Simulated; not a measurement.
# C₃H₈BF: a spread of methods and bases, part 2 of 2

Gaussian basis; the settings change from run to run. Earlier steps stand in the parts before.

## (7) RPA/pcseg-2

Set apart from the defaults: atoms shaken by 0.08 Å, correlated electrons set to all.

File in.yaml:

```yaml
crystal:
  periodic: [false, false, false]
  atoms:
    - {symbol: C, position_ang: [-1.044266, 1.751747, -0.127045]}
    - {symbol: C, position_ang: [0.059960, 0.780442, 0.361944]}
    - {symbol: B, position_ang: [0.011821, -0.665864, -0.253522]}
    - {symbol: C, position_ang: [1.022229, -1.975042, 0.171293]}
    - {symbol: F, position_ang: [-0.901889, -0.896858, -1.240352]}
    - {symbol: H, position_ang: [-1.025820, 2.694167, 0.533918]}
    - {symbol: H, position_ang: [-0.949428, 1.895055, -1.201687]}
    - {symbol: H, position_ang: [-2.116619, 1.243972, -0.048580]}
    - {symbol: H, position_ang: [-0.066394, 0.495918, 1.473222]}
    - {symbol: H, position_ang: [0.932760, 1.153096, 0.279027]}
    - {symbol: H, position_ang: [1.562089, -2.111139, -0.873374]}
    - {symbol: H, position_ang: [0.538099, -2.771114, 0.359243]}
    - {symbol: H, position_ang: [1.712568, -1.638836, 0.641848]}
basis:
  gaussian: {orbitals: pcseg-2}
hamiltonian: {xc: {name: PBE0}}
correlation: {method: rpa, electrons: all}
```

Command:

```bash
> dft run in.yaml --threads 4 --pin off --events-out ev --progress --plain --max-ram 10444MiB
```

Log:

```text
Functional definition: PBE0
  name "PBE0"
  cite "Adamo & Barone, J. Chem. Phys. 110, 6158 (1999) doi:10.1063/1.478522"
  cite "Perdew, Burke & Ernzerhof, Phys. Rev. Lett. 77, 3865 (1996) doi:10.1103/PhysRevLett.77.3865"
  parent pbe
  parameter a = 0.25
  parameter kappa = 0.804
  parameter beta = 0.06672455060314922
  exchange = (1 - a)*pbe_x(kappa = kappa, mu = beta*pi^2/3) + a*exact_x
  correlation = pbe_c(beta = beta)
1506 factors; integrals over basis functions are off by at most 1.0e-3 eV
mean field evaluation 1: about -6616.0525 eV, gradient 7.8e1 eV
mean field evaluation 2: about -6616.2905 eV, gradient 7.7e1 eV
mean field evaluation 4: about -6629.1862 eV, gradient 6.0e0 eV
mean field evaluation 8: about -6629.2887 eV, gradient 6.9e-1 eV
mean field evaluation 16: about -6629.2895 eV, gradient 1.8e-4 eV
mean field -6629.28954631 eV, -243.6218973330 hartree, gradient 4.1e-6 eV, S^2 0.000000; 0 other end points of the search recorded, 0 dependent functions left out
reference -6596.80526069 eV, -242.4281218553 hartree; 20, 20 occupied and 242, 242 virtual orbitals, 1506 factors
Total energy: -6633.75543564 eV, -243.7860157390 hartree
```

Run time: 4.5 s. Hardware: 4 threads of Intel Xeon at 2.60GHz, shared host; peak memory 0.68 GiB.

## (8) HF/6-31G

File in.yaml:

```yaml
crystal:
  periodic: [false, false, false]
  atoms:
    - {symbol: C, position_ang: [-1.043241, 1.695030, -0.080663]}
    - {symbol: C, position_ang: [0.018831, 0.706196, 0.379157]}
    - {symbol: B, position_ang: [0.039810, -0.690065, -0.326806]}
    - {symbol: C, position_ang: [1.038593, -1.846650, 0.005930]}
    - {symbol: F, position_ang: [-0.858985, -0.928393, -1.288943]}
    - {symbol: H, position_ang: [-0.981414, 2.639935, 0.463966]}
    - {symbol: H, position_ang: [-0.942171, 1.918111, -1.145118]}
    - {symbol: H, position_ang: [-2.048290, 1.292965, 0.065376]}
    - {symbol: H, position_ang: [-0.060296, 0.519742, 1.459886]}
    - {symbol: H, position_ang: [1.025890, 1.134542, 0.270857]}
    - {symbol: H, position_ang: [1.586111, -2.142618, -0.895593]}
    - {symbol: H, position_ang: [0.484436, -2.737294, 0.322890]}
    - {symbol: H, position_ang: [1.761127, -1.596301, 0.783762]}
basis:
  gaussian: {orbitals: 6-31G}
hamiltonian: {xc: {name: HF}}
output: {forces: true}
```

Launched as before.

Log, cut to the lines that bear on the results:

```text
Functional definition: HF
  name "HF"
  cite "Fock, Z. Phys. 61, 126 (1930) doi:10.1007/BF01340294"
  parent pbe
[...]
838 factors; integrals over basis functions are off by at most 1.8e-4 eV
[...]
mean field -6595.56792119 eV, -242.3826504671 hartree, gradient 2.8e-5 eV, S^2 0.000000; 0 other end points of the search recorded, 0 dependent functions left out
[...]
reference -6595.56792119 eV, -242.3826504671 hartree; 20, 20 occupied and 41, 41 virtual orbitals, 838 factors
Total energy: -6595.56792119 eV, -242.3826504671 hartree
Atom 0 at    -1.043241     1.695030    -0.080663 Å, force    -0.426433     0.344086    -0.211334 eV/Å
Atom 1 at     0.018831     0.706196     0.379157 Å, force     0.555190    -0.009845     0.498792 eV/Å
Atom 2 at     0.039810    -0.690065    -0.326806 Å, force     1.058341     0.327947     1.154992 eV/Å
Atom 3 at     1.038593    -1.846650     0.005930 Å, force     0.222204    -0.374964     0.024128 eV/Å
Atom 4 at    -0.858985    -0.928393    -1.288943 Å, force    -1.224149    -0.364387    -1.330529 eV/Å
Atom 5 at    -0.981414     2.639935     0.463966 Å, force    -0.003555    -0.257598    -0.136269 eV/Å
Atom 6 at    -0.942171     1.918111    -1.145118 Å, force    -0.027157    -0.042931     0.286180 eV/Å
Atom 7 at    -2.048290     1.292965     0.065376 Å, force     0.261713     0.120748    -0.030873 eV/Å
Atom 8 at    -0.060296     0.519742     1.459886 Å, force    -0.051865     0.089160    -0.232043 eV/Å
Atom 9 at     1.025890     1.134542     0.270857 Å, force    -0.251440    -0.023064    -0.010586 eV/Å
Atom 10 at     1.586111    -2.142618    -0.895593 Å, force    -0.085742     0.064978     0.234031 eV/Å
Atom 11 at     0.484436    -2.737294     0.322890 Å, force     0.160649     0.192409    -0.039996 eV/Å
Atom 12 at     1.761127    -1.596301     0.783762 Å, force    -0.187757    -0.066537    -0.206492 eV/Å
Dipole moment:     0.254004     0.048123     0.262744 e Å
```

It took 0.4 s on 4 threads of Intel Xeon at 2.60GHz, shared host.

Largest force 1.844 eV/Å, dipole 1.77 D.

## (9) B3LYP/aug-cc-pVDZ

This run has D3(BJ) dispersion.

in.yaml, as its differences from that of step 8:

```diff
@@ -17,4 +17,3 @@
 basis:
-  gaussian: {orbitals: 6-31G}
-hamiltonian: {xc: {name: HF}}
-output: {forces: true}
+  gaussian: {orbitals: aug-cc-pVDZ}
+hamiltonian: {xc: {name: B3LYP}, dispersion: d3bj}
```

Launched as before.

Log, cut to the lines that bear on the results:

```text
Functional definition: B3LYP
  name "B3LYP"
  cite "Stephens, Devlin, Chabalowski & Frisch, J. Phys. Chem. 98, 11623 (1994) doi:10.1021/j100096a001"
  cite "Becke, Phys. Rev. A 38, 3098 (1988) doi:10.1103/PhysRevA.38.3098"
  cite "Lee, Yang & Parr, Phys. Rev. B 37, 785 (1988) doi:10.1103/PhysRevB.37.785"
  cite "Vosko, Wilk & Nusair, Can. J. Phys. 58, 1200 (1980) doi:10.1139/p80-159"
[...]
1601 factors; their error is unknown
[...]
mean field -6637.78156152 eV, -243.9339731359 hartree, gradient 5.7e-5 eV, S^2 0.000000; 0 other end points of the search recorded, 0 dependent functions left out
reference -6637.78195404 eV, -243.9339875606 hartree; 20, 20 occupied and 167, 167 virtual orbitals, 1601 factors
Total energy: -6638.14916361 eV, -243.9474822634 hartree
```

It took 1.8 s on 4 threads of Intel Xeon at 2.60GHz, shared host.

## (10) r2SCAN/6-31G*

Options: multiplicity 3, atoms shaken by 0.08 Å, D4 dispersion.

File in.yaml:

```yaml
crystal:
  periodic: [false, false, false]
  atoms:
    - {symbol: C, position_ang: [-1.012985, 1.764401, -0.034526]}
    - {symbol: C, position_ang: [-0.122342, 0.748202, 0.507503]}
    - {symbol: B, position_ang: [-0.032885, -0.578515, -0.345553]}
    - {symbol: C, position_ang: [0.892323, -1.797631, 0.046488]}
    - {symbol: F, position_ang: [-0.994920, -1.012113, -1.398419]}
    - {symbol: H, position_ang: [-0.931383, 2.578789, 0.567468]}
    - {symbol: H, position_ang: [-0.856904, 1.791102, -1.063166]}
    - {symbol: H, position_ang: [-2.020620, 1.318501, 0.071935]}
    - {symbol: H, position_ang: [-0.165407, 0.684202, 1.521203]}
    - {symbol: H, position_ang: [1.011223, 1.208266, 0.242198]}
    - {symbol: H, position_ang: [1.491149, -2.205431, -0.887488]}
    - {symbol: H, position_ang: [0.315831, -2.634057, 0.262471]}
    - {symbol: H, position_ang: [1.767414, -1.700338, 0.843172]}
basis:
  gaussian: {orbitals: "6-31G*"}
magnetization: {spin_polarized: true, initial_magnetization: 2}
hamiltonian: {xc: {name: r2SCAN}, dispersion: d4}
output: {forces: true}
```

The command is unchanged.

Log, cut to the lines that bear on the results:

```text
Functional definition: r2SCAN
  name "r2SCAN"
  cite "Furness, Kaplan, Ning, Perdew & Sun, J. Phys. Chem. Lett. 11, 8208 (2020) doi:10.1021/acs.jpclett.0c02405"
  cite "Furness, Kaplan, Ning, Perdew & Sun, J. Phys. Chem. Lett. 11, 9248 (2020) doi:10.1021/acs.jpclett.0c03077"
  parent r2scan
[...]
1126 factors; their error is unknown
[...]
mean field -6625.68140940 eV, -243.4893007473 hartree, gradient 5.4e-5 eV, S^2 2.006116; 2 other end points of the search recorded, 0 dependent functions left out
[...]
reference -6625.68141731 eV, -243.4893010381 hartree; 21, 19 occupied and 70, 72 virtual orbitals, 1126 factors
Total energy: -6625.73432082 eV, -243.4912452063 hartree
Atom 0 at    -1.012985     1.764401    -0.034526 Å, force    -2.778863    -4.164460    -0.722664 eV/Å
Atom 1 at    -0.122342     0.748202     0.507503 Å, force     5.003548     2.236827    -2.139218 eV/Å
[...]
Atom 3 at     0.892323    -1.797631     0.046488 Å, force     4.925348    -0.667719     0.108598 eV/Å
Atom 4 at    -0.994920    -1.012113    -1.398419 Å, force     1.132161     1.037117     2.087745 eV/Å
Atom 5 at    -0.931383     2.578789     0.567468 Å, force     0.180438     3.122837     1.510338 eV/Å
Atom 6 at    -0.856904     1.791102    -1.063166 Å, force     0.379097     1.137921    -1.974469 eV/Å
Atom 7 at    -2.020620     1.318501     0.071935 Å, force    -0.327351     0.752124     0.048612 eV/Å
Atom 8 at    -0.165407     0.684202     1.521203 Å, force    -0.248875    -0.554532     3.451250 eV/Å
Atom 9 at     1.011223     1.208266     0.242198 Å, force    -2.005306    -1.220158     1.010163 eV/Å
Atom 10 at     1.491149    -2.205431    -0.887488 Å, force    -0.938113     1.251011     0.909919 eV/Å
Atom 11 at     0.315831    -2.634057     0.262471 Å, force    -1.541894    -1.772042     1.080952 eV/Å
Atom 12 at     1.767414    -1.700338     0.843172 Å, force    -2.151931     0.319987    -1.253925 eV/Å
Dipole moment:     0.114196     0.301477     0.389141 e Å
```

It took 2.7 s on 4 threads of Intel Xeon at 2.60GHz, shared host.

Largest force 5.883 eV/Å, dipole 2.43 D, ⟨S²⟩ 2.006.

## (11) All runs side by side

| level | charge | multiplicity | geometry | functions | energy (eV) | time |
| --- | --- | --- | --- | --- | --- | --- |
| PBE0-DH/pcseg-2 | 0 | 1 | relaxed | 262 | -6632.033 | 9.5 s |
| r2SCAN0/aug-cc-pVDZ | 0 | 1 | relaxed, point charge | 187 | -6633.510 | 4.6 s |
| CCSD/def2-TZVP | 0 | 3 | scaled, point charge | 203 | -6618.122 | 86 s |
| rPW86-PBE/6-31G* | 0 | 1 | scaled | 91 | -6649.721 | 8 s |
| revPBE/aug-cc-pVDZ | 0 | 1 | relaxed | 187 | -6635.290 | 1.9 s |
| RPA/pcseg-2 | 0 | 1 | shaken | 262 | -6633.755 | 4.5 s |
| HF/6-31G | 0 | 1 | relaxed | 61 | -6595.568 | 0.4 s |
| B3LYP/aug-cc-pVDZ | 0 | 1 | relaxed | 187 | -6638.149 | 1.8 s |
| r2SCAN/6-31G* | 0 | 3 | shaken | 91 | -6625.734 | 2.7 s |

## (12) Results

This closing draws on all 2 parts.

```
                                         quantity                 value
                                             runs                     9
                                         quickest       HF/6-31G, 0.4 s
                                          slowest  CCSD/def2-TZVP, 86 s
spread of total energies, same state and geometry               42.6 eV
                  dipole, same state and geometry        1.22 to 1.77 D
```

**Reading.** CCSD/def2-TZVP took 215 times as long as HF/6-31G. The jobs differ in tasks and options as well as level. The totals spread over 43 eV; they can't be compared across methods or bases. At the PBE0-D4/def2-TZVP geometry and in the same state, runs without warnings or point charges leave forces up to 1.84 eV/Å (HF/6-31G), against 3.8 eV/Å where the atoms were moved. At that geometry and state the dipole changes by 45 % between the lowest and highest value.
